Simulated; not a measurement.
# NiSb2: a scan of the volume

Aim, for NiSb2: follow energy and moments against volume.

Program: an electronic-structure code. Level of theory: DFT PBEsol, scalar-relativistic, plane waves, PAW. These are calculated values, not measurements.

**1. The starting structure**

The structure is orthorhombic, space group Pnnm (No. 58). The conventional cell has a = 5.182 Å, b = 6.317 Å, c = 3.840 Å, α = 90.00°, β = 90.00°, γ = 90.00°. Around Ni (site symmetry 2/m) lie 6 Sb at 2.54 to 2.57 Å. Around Sb (site symmetry m) lie 3 Ni at 2.54 to 2.57 Å and 1 Sb at 2.88 Å.

Coordinates:

```
CELL_PARAMETERS angstrom
5.18230 0.00000 0.00000
0.00000 6.31680 0.00000
0.00000 0.00000 3.84030
ATOMIC_POSITIONS crystal
Ni 0.00000 0.00000 0.00000
Ni 0.50000 0.50000 0.50000
Sb 0.21890 0.35930 0.00000
Sb 0.78110 0.64070 0.00000
Sb 0.71890 0.14070 0.50000
Sb 0.28110 0.85930 0.50000
```

The structure comes from the Crystallography Open Database; it is used as listed.

**2. The base input**

File input.yaml:

```yaml
crystal:
  lattice:
    - [5.1823, 0.0, 0.0]
    - [0.0, 6.3168, 0.0]
    - [0.0, 0.0, 3.8403]
  atoms:
    - { symbol: Ni, position: [0.0, 0.0, 0.0] }
    - { symbol: Ni, position: [0.5, 0.5, 0.5] }
    - { symbol: Sb, position: [0.2189, 0.3593, 0.0] }
    - { symbol: Sb, position: [0.7811, 0.6407, 0.0] }
    - { symbol: Sb, position: [0.7189, 0.1407, 0.5] }
    - { symbol: Sb, position: [0.2811, 0.8593, 0.5] }
basis:
  ecutwfc: 420
kpoints:
  mp_grid: { grid: [8, 6, 10] }
hamiltonian:
  xc: pbesol
scf:
  occupations: { method: gaussian, width: 0.1 }
output:
  forces: true
  stress: true
  eigenvalues: true
  populations: true
  write_density: true
  write_potential: true
  elf: true
  volumetric_format: npy
```

Its results, from an earlier run: -6207.2807 eV/atom at zero smearing, pressure -1.45 GPa, largest force 0.107 eV/Å, no gap on the mesh, in 8 SCF cycles and 82 s.

**3. V/V0 = 1.06, start: large parallel starting moments**

File input.yaml:

```yaml
crystal:
  lattice:
    - [5.2839395296, 0.0, 0.0]
    - [0.0, 6.4406902767, 0.0]
    - [0.0, 0.0, 3.9156191219]
  atoms:
    - { symbol: Ni, position: [0.0, 0.0, 0.0], spin: 3.5 }
    - { symbol: Ni, position: [0.5, 0.5, 0.5], spin: 3.5 }
    - { symbol: Sb, position: [0.2189, 0.3593, 0.0] }
    - { symbol: Sb, position: [0.7811, 0.6407, 0.0] }
    - { symbol: Sb, position: [0.7189, 0.1407, 0.5] }
    - { symbol: Sb, position: [0.2811, 0.8593, 0.5] }
basis:
  ecutwfc: 420
kpoints:
  mp_grid: { grid: [8, 6, 10] }
hamiltonian:
  xc: pbesol
scf:
  occupations: { method: gaussian, width: 0.1 }
  lower_state_search: "off"
output:
  forces: true
  stress: true
  eigenvalues: true
  populations: true
magnetization:
  spin_polarized: true
```

The run is started by

```console
$ dft run input.yaml --threads 1 --pin off --max-ram 2560MiB --backend cpu --events-out ev --progress --plain --runs-dir out
```

Output, shortened:

```text
Warning: RAYON_NUM_THREADS=1 ignored (pool sized by the plan → 1); use --threads N
[...]
Pseudopotentials: kind: paw
Pseudopotential: Ni, paw, valence charge 18, recommended cutoff 420 eV (normal), Ni.paw
Pseudopotential: Sb, paw, valence charge 15, recommended cutoff 420 eV (normal), Sb.paw
Functional definition: PBEsol
[...]
Crystal: 6 atoms, lattice volume = 133.257 Å³
Basis set: ecut = 420 eV, 2601 PW (Γ), exchange–correlation on 72×90×54 points (8 copies of the dense FFT grid, shifted against one another)
Bands: 62, of which v1, the nominal top of the filled ones, is band 48 counted from 1 (47 counted from 0)
Symmetry: 8 space group operations
Space group: Pnnm (ITA 58), of the structure as read, at distance tolerance 5.1e-5 Å
Magnetic group: BNS 58.393 (UNI 491), of the structure as read, at distance tolerance 5.1e-5 Å
k-points: 120 of 480
[...]
Starting moments: Σ|m| = 7 μB on 2 of 6 sites
[...]
SCF iter   1: F=—  HF=-37242.546532 eV  |F-HF|=—  |Δ(HF+E_count)|=         —  Δρ=2.20e-1 (↑1.05e-1 ↓2.20e-1)  dr2=2.12e1  dr2_m=3.20e1  M=0.750 μB ∫|m|=1.267 μB  β_m=0.30  ethr=3.10e-3  ⟨swp⟩=9.0  Hψ=65740  notcnv=0  defer=129
[...]
spin=Collinear: Kerker preconditioning applied to the charge; magnetization (m = ρ↑ − ρ↓) channel mixes plain (no charge-response kernel on spin).
[...]
spin-set hold released at iteration 9 (site moments contracting): the magnetisation degrees of freedom join the quasi-Newton model from the next iteration; the mixer history was flushed
[...]
WARN: the starting moments were not kept: the SCF closed with an absolute magnetisation of 5.8e-6 μB, where they sum to 7 μB in size (2 sites). That is at most 0.1 of that sum. Measured as dr2_m measures the in/out step, that magnetisation stands 8.3e-12 eV from none, at or under the [...]
SCF converged after 19 iterations
Magnetization: 0.0000 μB (48.0000 up, 48.0000 down)
Absolute magnetization: 0.0000 μB (∫|ρ↑−ρ↓|, with the PAW one-centre terms)
Spin contamination: 0.0000 ħ² per cell (⟨S²⟩ above its minimum at these occupations)
Per-site moments (μB) at R_I (Å): [(-1.3091939007618432e-6, 1.0671793017673237), (-1.3091939008341549e-6, 1.0671793017673237), (2.630984401808482e-7, 1.067179301767324), (2.630984402265054e-7, 1.0671793017673237), (2.630984403428122e-7, 1.067179301767324), (2.63098440180296e-7, 1.0671793017673237)]
Free energy (F): -37243.504720 eV
[...]
E sigma→0 (E₀):  -37243.496615 eV
Entropy (-TS):   -0.016212 eV (-2.702 meV/atom)
Fermi energy:    11.846945 eV
[...]
--- Forces (eV/Å), atoms counted from 1 ---
  atom   1  Ni     0.00000000     0.00000000     0.00000000
  atom   2  Ni     0.00000000     0.00000000     0.00000000
  atom   3  Sb     0.07924399    -0.02064672     0.00000000
  atom   4  Sb    -0.07924399     0.02064672     0.00000000
  atom   5  Sb     0.07924399     0.02064672     0.00000000
  atom   6  Sb    -0.07924399    -0.02064672     0.00000000
[...]
--- Stress (GPa, compression-positive) ---
       -5.945144       0.000000       0.000000
        0.000000      -6.690458       0.000000
        0.000000       0.000000      -5.963189
  P = ⅓ Tr σ = -6.1996 GPa (-61.996 kbar)
--- Band table (eV; the first three rows and the last of 240) ---
[...]
--- Löwdin populations: 6 sites ---
  site symbol       q [e]    m [muB]
     0     Ni     17.6042    -0.0000
     1     Ni     17.6042    -0.0000
     2     Sb     15.0613     0.0000
     3     Sb     15.0613     0.0000
     4     Sb     15.0613     0.0000
     5     Sb     15.0613     0.0000
  spilling = 0.005691 (of n_electrons = 96.000000)
```

Run time: 4.8 min. Hardware: 1 thread of Arm Neoverse V1, shared host; peak memory 1.3 GiB.

Result: -6207.2494 eV/atom at zero smearing, pressure -6.20 GPa, largest force 0.082 eV/Å and no gap on the mesh. The moments have vanished. The log warns that the starting moments were lost.

**4. V/V0 = 1.12, start: large parallel starting moments**

input.yaml, as its differences from that of step 3:

```diff
@@ -2,5 +2,5 @@
   lattice:
-    - [5.2839395296, 0.0, 0.0]
-    - [0.0, 6.4406902767, 0.0]
-    - [0.0, 0.0, 3.9156191219]
+    - [5.3818124368, 0.0, 0.0]
+    - [0.0, 6.5599893485, 0.0]
+    - [0.0, 0.0, 3.9881470199]
   atoms:
```

The run is started by

```console
$ dft run input.yaml --threads 1 --pin off --max-ram 2560MiB --backend cpu --events-out ev --progress --plain --runs-dir out
```

Output, shortened:

```text
Warning: RAYON_NUM_THREADS=1 ignored (pool sized by the plan → 1); use --threads N
[...]
Pseudopotentials: kind: paw
Pseudopotential: Ni, paw, valence charge 18, recommended cutoff 420 eV (normal), Ni.paw
Pseudopotential: Sb, paw, valence charge 15, recommended cutoff 420 eV (normal), Sb.paw
Functional definition: PBEsol
[...]
Crystal: 6 atoms, lattice volume = 140.800 Å³
Basis set: ecut = 420 eV, 2729 PW (Γ), exchange–correlation on 72×90×54 points (8 copies of the dense FFT grid, shifted against one another)
Bands: 62, of which v1, the nominal top of the filled ones, is band 48 counted from 1 (47 counted from 0)
Symmetry: 8 space group operations
Space group: Pnnm (ITA 58), of the structure as read, at distance tolerance 5.2e-5 Å
Magnetic group: BNS 58.393 (UNI 491), of the structure as read, at distance tolerance 5.2e-5 Å
k-points: 120 of 480
[...]
Starting moments: Σ|m| = 7 μB on 2 of 6 sites
[...]
WARN: the starting moments were not kept: the SCF closed with an absolute magnetisation of 7.8e-6 μB, where they sum to 7 μB in size (2 sites). That is at most 0.1 of that sum. Measured as dr2_m measures the in/out step, that magnetisation stands 6.4e-12 eV from none, at or under the [...]
Free energy (F): -37243.129986 eV
[...]
E sigma→0 (E₀):  -37243.121183 eV
Entropy (-TS):   -0.017606 eV (-2.934 meV/atom)
Fermi energy:    10.925300 eV
[...]
--- Forces (eV/Å), atoms counted from 1 ---
  atom   1  Ni    -0.00000000     0.00000000     0.00000000
  atom   2  Ni    -0.00000000     0.00000000     0.00000000
  atom   3  Sb     0.08092837     0.02425135     0.00000000
  atom   4  Sb    -0.08092837    -0.02425135     0.00000000
  atom   5  Sb     0.08092837    -0.02425135     0.00000000
  atom   6  Sb    -0.08092837     0.02425135     0.00000000
[...]
--- Stress (GPa, compression-positive) ---
       -9.342910       0.000000       0.000000
        0.000000     -10.079567       0.000000
        0.000000       0.000000      -9.135947
  P = ⅓ Tr σ = -9.5195 GPa (-95.195 kbar)
--- Band table (eV; the first three rows and the last of 240) ---
[...]
--- Löwdin populations: 6 sites ---
  site symbol       q [e]    m [muB]
     0     Ni     17.5984     0.0000
     1     Ni     17.5984     0.0000
     2     Sb     15.0692     0.0000
     3     Sb     15.0692     0.0000
     4     Sb     15.0692     0.0000
     5     Sb     15.0692     0.0000
  spilling = 0.005486 (of n_electrons = 96.000000)
```

Wall time 4.9 min (1 thread of Arm Neoverse V1, shared host); peak memory 1.3 GiB.

This run gives -6207.1869 eV/atom at zero smearing, pressure -9.52 GPa, largest force 0.084 eV/Å and no gap on the mesh. The moments have vanished. The log warns that the starting moments were lost.

**5. V/V0 = 1.2, start: large parallel starting moments**

input.yaml, as its differences from that of step 4:

```diff
@@ -2,5 +2,5 @@
   lattice:
-    - [5.3818124368, 0.0, 0.0]
-    - [0.0, 6.5599893485, 0.0]
-    - [0.0, 0.0, 3.9881470199]
+    - [5.5070155031, 0.0, 0.0]
+    - [0.0, 6.7126016498, 0.0]
+    - [0.0, 0.0, 4.0809277032]
   atoms:
```

The run is started by

```console
$ dft run input.yaml --threads 1 --pin off --max-ram 2560MiB --backend cpu --events-out ev --progress --plain --runs-dir out
```

Output, shortened:

```text
Warning: RAYON_NUM_THREADS=1 ignored (pool sized by the plan → 1); use --threads N
[...]
Pseudopotentials: kind: paw
Pseudopotential: Ni, paw, valence charge 18, recommended cutoff 420 eV (normal), Ni.paw
Pseudopotential: Sb, paw, valence charge 15, recommended cutoff 420 eV (normal), Sb.paw
Functional definition: PBEsol
[...]
Crystal: 6 atoms, lattice volume = 150.857 Å³
Basis set: ecut = 420 eV, 2965 PW (Γ), exchange–correlation on 80×90×60 points (8 copies of the dense FFT grid, shifted against one another)
Bands: 62, of which v1, the nominal top of the filled ones, is band 48 counted from 1 (47 counted from 0)
Symmetry: 8 space group operations
Space group: Pnnm (ITA 58), of the structure as read, at distance tolerance 5.3e-5 Å
Magnetic group: BNS 58.393 (UNI 491), of the structure as read, at distance tolerance 5.3e-5 Å
k-points: 120 of 480
[...]
Starting moments: Σ|m| = 7 μB on 2 of 6 sites
[...]
WARN: the starting moments were not kept: the SCF closed with an absolute magnetisation of 1.0e-6 μB, where they sum to 7 μB in size (2 sites). That is at most 0.1 of that sum. Measured as dr2_m measures the in/out step, that magnetisation stands 2.9e-13 eV from none, at or under the [...]
Free energy (F): -37242.434289 eV
[...]
E sigma→0 (E₀):  -37242.424701 eV
Entropy (-TS):   -0.019176 eV (-3.196 meV/atom)
Fermi energy:    9.840429 eV
[...]
--- Forces (eV/Å), atoms counted from 1 ---
  atom   1  Ni     0.00000000     0.00000000     0.00000000
  atom   2  Ni     0.00000000     0.00000000     0.00000000
  atom   3  Sb     0.07978214     0.07051809     0.00000000
  atom   4  Sb    -0.07978214    -0.07051809     0.00000000
  atom   5  Sb     0.07978214    -0.07051809     0.00000000
  atom   6  Sb    -0.07978214     0.07051809     0.00000000
[...]
--- Stress (GPa, compression-positive) ---
      -12.320694       0.000000       0.000000
        0.000000     -13.012343       0.000000
        0.000000       0.000000     -11.876663
  P = ⅓ Tr σ = -12.4032 GPa (-124.032 kbar)
--- Band table (eV; the first three rows and the last of 240) ---
[...]
--- Löwdin populations: 6 sites ---
  site symbol       q [e]    m [muB]
     0     Ni     17.5928     0.0000
     1     Ni     17.5928     0.0000
     2     Sb     15.0782    -0.0000
     3     Sb     15.0782    -0.0000
     4     Sb     15.0782    -0.0000
     5     Sb     15.0782    -0.0000
  spilling = 0.005227 (of n_electrons = 96.000000)
```

Wall time 5.1 min (1 thread of Arm Neoverse V1, shared host); peak memory 1.4 GiB.

Result: -6207.0708 eV/atom at zero smearing, pressure -12.40 GPa, largest force 0.106 eV/Å and no gap on the mesh. The moments have vanished. The log warns that the starting moments were lost.

**6. V/V0 = 1.3, start: large parallel starting moments**

input.yaml, as its differences from that of step 5:

```diff
@@ -2,5 +2,5 @@
   lattice:
-    - [5.5070155031, 0.0, 0.0]
-    - [0.0, 6.7126016498, 0.0]
-    - [0.0, 0.0, 4.0809277032]
+    - [5.6559253379, 0.0, 0.0]
+    - [0.0, 6.8941105637, 0.0]
+    - [0.0, 0.0, 4.1912760888]
   atoms:
```

The run is started by

```console
$ dft run input.yaml --threads 1 --pin off --max-ram 2560MiB --backend cpu --events-out ev --progress --plain --runs-dir out
```

Output, shortened:

```text
Warning: RAYON_NUM_THREADS=1 ignored (pool sized by the plan → 1); use --threads N
[...]
Pseudopotentials: kind: paw
Pseudopotential: Ni, paw, valence charge 18, recommended cutoff 420 eV (normal), Ni.paw
Pseudopotential: Sb, paw, valence charge 15, recommended cutoff 420 eV (normal), Sb.paw
Functional definition: PBEsol
[...]
Crystal: 6 atoms, lattice volume = 163.429 Å³
Basis set: ecut = 420 eV, 3191 PW (Γ), exchange–correlation on 80×96×60 points (8 copies of the dense FFT grid, shifted against one another)
Bands: 62, of which v1, the nominal top of the filled ones, is band 48 counted from 1 (47 counted from 0)
Symmetry: 8 space group operations
Space group: Pnnm (ITA 58), of the structure as read, at distance tolerance 5.5e-5 Å
Magnetic group: BNS 58.393 (UNI 491), of the structure as read, at distance tolerance 5.5e-5 Å
k-points: 120 of 480
[...]
Starting moments: Σ|m| = 7 μB on 2 of 6 sites
[...]
WARN: the starting moments were not kept: the SCF closed with an absolute magnetisation of 1.4e-6 μB, where they sum to 7 μB in size (2 sites). That is at most 0.1 of that sum. Measured as dr2_m measures the in/out step, that magnetisation stands 1.9e-13 eV from none, at or under the [...]
Free energy (F): -37241.374154 eV
[...]
E sigma→0 (E₀):  -37241.363931 eV
Entropy (-TS):   -0.020446 eV (-3.408 meV/atom)
Fermi energy:    8.674018 eV
[...]
--- Forces (eV/Å), atoms counted from 1 ---
  atom   1  Ni     0.00000000    -0.00000000     0.00000000
  atom   2  Ni     0.00000000     0.00000000     0.00000000
  atom   3  Sb     0.07331275     0.11291095     0.00000000
  atom   4  Sb    -0.07331275    -0.11291095     0.00000000
  atom   5  Sb     0.07331275    -0.11291095     0.00000000
  atom   6  Sb    -0.07331275     0.11291095     0.00000000
[...]
--- Stress (GPa, compression-positive) ---
      -14.385993       0.000000       0.000000
        0.000000     -15.013047       0.000000
        0.000000       0.000000     -13.746275
  P = ⅓ Tr σ = -14.3818 GPa (-143.818 kbar)
--- Band table (eV; the first three rows and the last of 240) ---
[...]
--- Löwdin populations: 6 sites ---
  site symbol       q [e]    m [muB]
     0     Ni     17.5888    -0.0000
     1     Ni     17.5888    -0.0000
     2     Sb     15.0873    -0.0000
     3     Sb     15.0873    -0.0000
     4     Sb     15.0873    -0.0000
     5     Sb     15.0873    -0.0000
  spilling = 0.004929 (of n_electrons = 96.000000)
```

Run time: 6 min. Hardware: 1 thread of Arm Neoverse V1, shared host; peak memory 1.5 GiB.

Result: -6206.8940 eV/atom at zero smearing, pressure -14.38 GPa, largest force 0.135 eV/Å and no gap on the mesh. The moments have vanished. The log warns that the starting moments were lost.

**7. Summary: the volume**

The cell is scaled evenly at fixed fractional positions; V0 is the volume of the base cell. Start: large parallel starting moments.

| V/V0 | energy above the lowest (meV/atom) | pressure (GPa) |
| --- | --- | --- |
| 1.06 | 0.00 | -6.2 |
| 1.12 | 62.6 | -9.5 |
| 1.20 | 179 | -12.4 |
| 1.30 | 355 | -14.4 |

**8. What came out**

| quantity | value |
| --- | --- |
| lowest point, start “large parallel starting moments” | V/V0 = 1.06 |

For the start “large parallel starting moments” the lowest point lies at V/V0 = 1.06, the smallest volume tried; all points are expanded cells, and the minimum lies below them. From this start no run keeps a moment; that shows where this start leads, and other orders were not tried at these volumes. Spin-orbit coupling is left out for Sb.
